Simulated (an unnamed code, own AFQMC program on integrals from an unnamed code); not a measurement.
# GaBP+ (triplet): quantum Monte Carlo beside coupled cluster, cc-pVDZ

How near does AFQMC come to the top of the ladder for GaBP+ (triplet)?

Program: unnamed code, Gaussian basis, and an in-house AFQMC program on its integrals; all values are calculated. Level of theory: cc-pVDZ, frozen cores. These are calculated values, not measurements.

Plan: PBE (unrestricted); r2SCAN (unrestricted); PBE0 (unrestricted); B3LYP (unrestricted); wB97M-V (unrestricted); B2PLYP (unrestricted); CCSD(T) on UHF; CCSDT(Q) on UHF; CCSD(T) on UHF; MP2 on UHF; Phaseless AFQMC, CISD trial on UHF.

2 further runs of the same task are left out: 2 that didn't finish.

### Step 1. The geometry

The geometry is a PBE0/def2-TZVP stationary point (not a proven minimum) of the parent state, kept for this charge and spin. No spin-orbit coupling is included. The filled d shell of Ga may be among the frozen orbitals whatever the setting's name suggests; the logs give the count.

3 atoms, charge 1, spin multiplicity 3.

Atoms are counted from 1 here; the program's logs count them from 0.

Bond lengths: Ga1–B2 2.071 Å, Ga1–P3 2.623 Å, B2–P3 1.698 Å. Angles: B2–Ga1–P3 40.3°, Ga1–B2–P3 87.6°, Ga1–P3–B2 52.1°.

### Step 2. PBE (unrestricted)

in.yaml reads:

```yaml
crystal:
  periodic: [false, false, false]
  atoms:
    - {symbol: Ga, position_ang: [0.000000, -0.069543, 0.888688]}
    - {symbol: B, position_ang: [0.000000, 1.159402, -0.778760]}
    - {symbol: P, position_ang: [0.000000, -0.248130, -1.728650]}
basis:
  gaussian: {orbitals: cc-pVDZ}
total_charge: 1
magnetization: {spin_polarized: true, initial_magnetization: 2}
hamiltonian: {xc: {name: PBE}}
output: {orbitals: {seedname: orbitals}}
```

Command:

```console
$ dft run in.yaml --threads 1 --pin off --events-out ev --progress --plain --max-ram 1843MiB
```

The log of the run:

```text
Functional definition: PBE
  name "PBE"
  cite "Perdew, Burke & Ernzerhof, Phys. Rev. Lett. 77, 3865 (1996) doi:10.1103/PhysRevLett.77.3865"
  parent pbe
  parameter kappa = 0.804
  parameter beta = 0.06672455060314922
  exchange = pbe_x(kappa = kappa, mu = beta*pi^2/3)
  correlation = pbe_c(beta = beta)
649 factors; integrals over basis functions are off by at most 8.0e-4 eV
mean field evaluation 1: about -62307.8793 eV, gradient 3.4e1 eV
mean field evaluation 2: about -62241.5235 eV, gradient 7.8e1 eV
mean field evaluation 4: about -62310.3498 eV, gradient 3.0e1 eV
mean field evaluation 8: about -62317.9128 eV, gradient 7.5e-2 eV
mean field evaluation 16: about -62317.9122 eV, gradient 5.6e-5 eV
mean field evaluation 32: about -62317.3079 eV, gradient 4.8e-6 eV
mean field -62317.91215833 eV, -2290.1410312207 hartree, gradient 2.3e-5 eV, S^2 2.008070; 5 other end points of the search recorded, 0 dependent functions left out
reference -62317.91219075 eV, -2290.1410324120 hartree; 26, 24 occupied and 33, 35 virtual orbitals, 649 factors
Total energy: -62317.91219075 eV, -2290.1410324120 hartree
```

Run time: 6 s. Hardware: 1 thread of Arm Neoverse V2, shared host; peak memory 0.33 GiB.

From the report: ⟨S²⟩ of the determinant 2.008 (pure triplet: 2.00).

### Step 3. r2SCAN (unrestricted)

in.yaml: that of step 2 with these lines changed.

```diff
@@ -10,3 +10,2 @@
 magnetization: {spin_polarized: true, initial_magnetization: 2}
-hamiltonian: {xc: {name: PBE}}
-output: {orbitals: {seedname: orbitals}}
+hamiltonian: {xc: {name: r2SCAN}}
```

The command is unchanged.

The log of the run (excerpt; [...] marks lines left out):

```text
Functional definition: r2SCAN
  name "r2SCAN"
  cite "Furness, Kaplan, Ning, Perdew & Sun, J. Phys. Chem. Lett. 11, 8208 (2020) doi:10.1021/acs.jpclett.0c02405"
  cite "Furness, Kaplan, Ning, Perdew & Sun, J. Phys. Chem. Lett. 11, 9248 (2020) doi:10.1021/acs.jpclett.0c03077"
  parent r2scan
[...]
649 factors; integrals over basis functions are off by at most 8.0e-4 eV
[...]
mean field -62329.53121380 eV, -2290.5680236336 hartree, gradient 2.0e-5 eV, S^2 2.020401; 4 other end points of the search recorded, 0 dependent functions left out
reference -62329.53122573 eV, -2290.5680240718 hartree; 26, 24 occupied and 33, 35 virtual orbitals, 649 factors
Total energy: -62329.53122573 eV, -2290.5680240718 hartree
```

Run time: 12 s. Hardware: 1 thread of Arm Neoverse V2, shared host; peak memory 0.33 GiB.

From the report: ⟨S²⟩ of the determinant 2.020 (pure triplet: 2.00).

### Step 4. PBE0 (unrestricted)

in.yaml: that of step 3 with these lines changed.

```diff
@@ -10,2 +10,3 @@
 magnetization: {spin_polarized: true, initial_magnetization: 2}
-hamiltonian: {xc: {name: r2SCAN}}
+hamiltonian: {xc: {name: PBE0}}
+output: {orbitals: {seedname: orbitals}}
```

Launched as before.

The log of the run:

```text
Functional definition: PBE0
  name "PBE0"
  cite "Adamo & Barone, J. Chem. Phys. 110, 6158 (1999) doi:10.1063/1.478522"
  cite "Perdew, Burke & Ernzerhof, Phys. Rev. Lett. 77, 3865 (1996) doi:10.1103/PhysRevLett.77.3865"
  parent pbe
  parameter a = 0.25
  parameter kappa = 0.804
  parameter beta = 0.06672455060314922
  exchange = (1 - a)*pbe_x(kappa = kappa, mu = beta*pi^2/3) + a*exact_x
  correlation = pbe_c(beta = beta)
649 factors; integrals over basis functions are off by at most 8.0e-4 eV
mean field evaluation 1: about -62313.9063 eV, gradient 2.5e1 eV
mean field evaluation 2: about -62296.2991 eV, gradient 5.1e1 eV
mean field evaluation 4: about -62318.9974 eV, gradient 8.9e0 eV
mean field evaluation 8: about -62319.6996 eV, gradient 5.0e-1 eV
mean field evaluation 16: about -62319.7051 eV, gradient 1.4e-3 eV
mean field -62319.70510849 eV, -2290.2069209236 hartree, gradient 1.7e-5 eV, S^2 2.015897; 1 other end points of the search recorded, 0 dependent functions left out
reference -62319.70513278 eV, -2290.2069218162 hartree; 26, 24 occupied and 33, 35 virtual orbitals, 649 factors
Total energy: -62319.70513278 eV, -2290.2069218162 hartree
```

It took 3.5 s on 1 thread of Arm Neoverse V2, shared host; peak memory 0.33 GiB.

From the report: ⟨S²⟩ of the determinant 2.016 (pure triplet: 2.00).

### Step 5. B3LYP (unrestricted)

in.yaml: that of step 4 with these lines changed.

```diff
@@ -10,3 +10,2 @@
 magnetization: {spin_polarized: true, initial_magnetization: 2}
-hamiltonian: {xc: {name: PBE0}}
-output: {orbitals: {seedname: orbitals}}
+hamiltonian: {xc: {name: B3LYP}}
```

The command is unchanged.

The log of the run (excerpt; [...] marks lines left out):

```text
Functional definition: B3LYP
  name "B3LYP"
  cite "Stephens, Devlin, Chabalowski & Frisch, J. Phys. Chem. 98, 11623 (1994) doi:10.1021/j100096a001"
  cite "Becke, Phys. Rev. A 38, 3098 (1988) doi:10.1103/PhysRevA.38.3098"
  cite "Lee, Yang & Parr, Phys. Rev. B 37, 785 (1988) doi:10.1103/PhysRevB.37.785"
  cite "Vosko, Wilk & Nusair, Can. J. Phys. 58, 1200 (1980) doi:10.1139/p80-159"
[...]
649 factors; integrals over basis functions are off by at most 8.0e-4 eV
[...]
mean field -62332.88864494 eV, -2290.6914069521 hartree, gradient 1.1e-5 eV, S^2 2.010100; 1 other end points of the search recorded, 0 dependent functions left out
reference -62332.88884468 eV, -2290.6914142926 hartree; 26, 24 occupied and 33, 35 virtual orbitals, 649 factors
Total energy: -62332.88884468 eV, -2290.6914142926 hartree
```

Wall time 3.3 s (1 thread of Arm Neoverse V2, shared host); peak memory 0.33 GiB.

From the report: ⟨S²⟩ of the determinant 2.010 (pure triplet: 2.00).

### Step 6. wB97M-V (unrestricted)

in.yaml: that of step 5 with these lines changed.

```diff
@@ -10,2 +10,3 @@
 magnetization: {spin_polarized: true, initial_magnetization: 2}
-hamiltonian: {xc: {name: B3LYP}}
+hamiltonian: {xc: {name: wB97M-V}}
+output: {orbitals: {seedname: orbitals}}
```

Launched as before.

The log of the run (excerpt; [...] marks lines left out):

```text
Functional definition: wB97M-V
  name "wB97M-V"
  cite "Mardirossian & Head-Gordon, J. Chem. Phys. 144, 214110 (2016) doi:10.1063/1.4952647"
  cite "Becke, J. Chem. Phys. 107, 8554 (1997) doi:10.1063/1.475007"
  cite "Vydrov & Van Voorhis, J. Chem. Phys. 133, 244103 (2010) doi:10.1063/1.3521275"
  # Of w^i u^j: cxij and so on, Table III.
[...]
  gx(w, u) = 1 - cx + cx01*u + cx10*w
  gss(w, u) = css00 + css04*u^4 + css10*w + css20*w^2 + css43*w^4*u^3
  gos(w, u) = cos00 + cos10*w + (cos20 + cos21*u)*w^2 + (cos60 + cos61*u)*w^6
[...]
      + integral(e_c_pw_mod_opposite_spin*gos(b97_w_opposite, b97_u_opposite)) + vv10(b, c)
649 factors; integrals over basis functions are off by at most 8.0e-4 eV
179 factors; integrals over basis functions are off by at most 5.7e-6 eV
[...]
mean field -62327.45672761 eV, -2290.4917876721 hartree, gradient 1.1e-5 eV, S^2 2.014192; 1 other end points of the search recorded, 0 dependent functions left out
reference -62327.45676282 eV, -2290.4917889661 hartree; 26, 24 occupied and 33, 35 virtual orbitals, 649 factors
Total energy: -62327.45676282 eV, -2290.4917889661 hartree
```

Wall time 18 s (1 thread of Arm Neoverse V2, shared host); peak memory 0.33 GiB.

From the report: ⟨S²⟩ of the determinant 2.014 (pure triplet: 2.00).

### Step 7. B2PLYP (unrestricted)

in.yaml: that of step 6 with these lines changed.

```diff
@@ -10,3 +10,3 @@
 magnetization: {spin_polarized: true, initial_magnetization: 2}
-hamiltonian: {xc: {name: wB97M-V}}
-output: {orbitals: {seedname: orbitals}}
+hamiltonian: {xc: {name: B2PLYP}}
+correlation: {electrons: outside_noble_gas}
```

Launched as before.

The log of the run (excerpt; [...] marks lines left out):

```text
Functional definition: B2PLYP
  name "B2PLYP"
  cite "Grimme, J. Chem. Phys. 124, 034108 (2006) doi:10.1063/1.2148954"
  cite "Becke, Phys. Rev. A 38, 3098 (1988) doi:10.1103/PhysRevA.38.3098"
  cite "Lee, Yang & Parr, Phys. Rev. B 37, 785 (1988) doi:10.1103/PhysRevB.37.785"
[...]
649 factors; integrals over basis functions are off by at most 8.0e-4 eV
[...]
mean field -62313.57693215 eV, -2289.9817145970 hartree, gradient 3.5e-6 eV, S^2 2.027003; 2 other end points of the search recorded, 0 dependent functions left out
20 core orbitals not correlated: weight in the atoms' cores, before any rotation towards them, 0.995 or more for the frozen orbitals, at most 0.004 for the correlated occupied ones
reference -62313.57705869 eV, -2289.9817192473 hartree; 6, 4 occupied and 33, 35 virtual orbitals, 649 factors
second order -7.07337161 eV of doubles, -0.00000000 eV of singles
Total energy: -62315.48686903 eV, -2290.0519034826 hartree
```

Run time: 5.5 s. Hardware: 1 thread of Arm Neoverse V2, shared host; peak memory 0.33 GiB.

From the report: ⟨S²⟩ of the determinant 2.027 (pure triplet: 2.00).

### Step 8. CCSD(T) on UHF

in.yaml: that of step 7 with these lines changed.

```diff
@@ -10,3 +10,2 @@
 magnetization: {spin_polarized: true, initial_magnetization: 2}
-hamiltonian: {xc: {name: B2PLYP}}
-correlation: {electrons: outside_noble_gas}
+correlation: {method: ccsd_t, electrons: outside_noble_gas, hamiltonian_folder: ham}
```

The command is unchanged.

The log of the run (excerpt; [...] marks lines left out):

```text
Functional definition: HF
  name "HF"
  cite "Fock, Z. Phys. 61, 126 (1930) doi:10.1007/BF01340294"
  parent pbe
[...]
649 factors; integrals over basis functions are off by at most 8.0e-4 eV
[...]
mean field -62267.35378821 eV, -2288.2830453884 hartree, gradient 9.2e-6 eV, S^2 2.149948; 19 other end points of the search recorded, 0 dependent functions left out
determinant -62267.35378821 eV, -2288.2830453884 hartree, with singles and doubles -62273.33596763 eV, -2288.5028864271 hartree
determinant -62266.93490318 eV, -2288.2676516476 hartree, with singles and doubles -62272.72156983 eV, -2288.4803077246 hartree
determinant -62266.76778079 eV, -2288.2615100128 hartree, with singles and doubles -62272.75272713 eV, -2288.4814527340 hartree
determinant -62266.04380982 eV, -2288.2349045703 hartree, with singles and doubles -62271.59148857 eV, -2288.4387780041 hartree
[...]
determinant -62264.94614023 eV, -2288.1945659571 hartree, with singles and doubles -62270.43050653 eV, -2288.3961127012 hartree
determinant -62264.67888452 eV, -2288.1847444911 hartree, with singles and doubles -62270.01536257 eV, -2288.3808564421 hartree
determinant -62264.60722232 eV, -2288.1821109536 hartree, with singles and doubles -62270.61929034 eV, -2288.4030503782 hartree
20 core orbitals not correlated: weight in the atoms' cores, before any rotation towards them, 0.998 or more for the frozen orbitals, at most 0.002 for the correlated occupied ones
reference -62267.35378821 eV, -2288.2830453884 hartree; 6, 4 occupied and 33, 35 virtual orbitals, 649 factors
second order -5.09433385 eV of doubles, -0.00000000 eV of singles
cycle   1  -5.98265570 eV  change   -4.8e-4 eV  update   3.6e-3
[...]
cycle  10  -5.98752557 eV  change   -2.2e-6 eV  update   6.6e-6
perturbative correction -0.37482450 eV, -0.0137745462 hartree
Total energy: -62273.71613828 eV, -2288.5168574408 hartree
```

It took 18 s on 1 thread of Arm Neoverse V2, shared host; peak memory 0.33 GiB.

From the report: ⟨S²⟩ of the determinant 2.150 (pure triplet: 2.00); correlation -6.3624 eV; T1 0.049; largest double amplitude 0.08.

This run also writes the integrals to the folder ham.

[end of part 1 of 2]
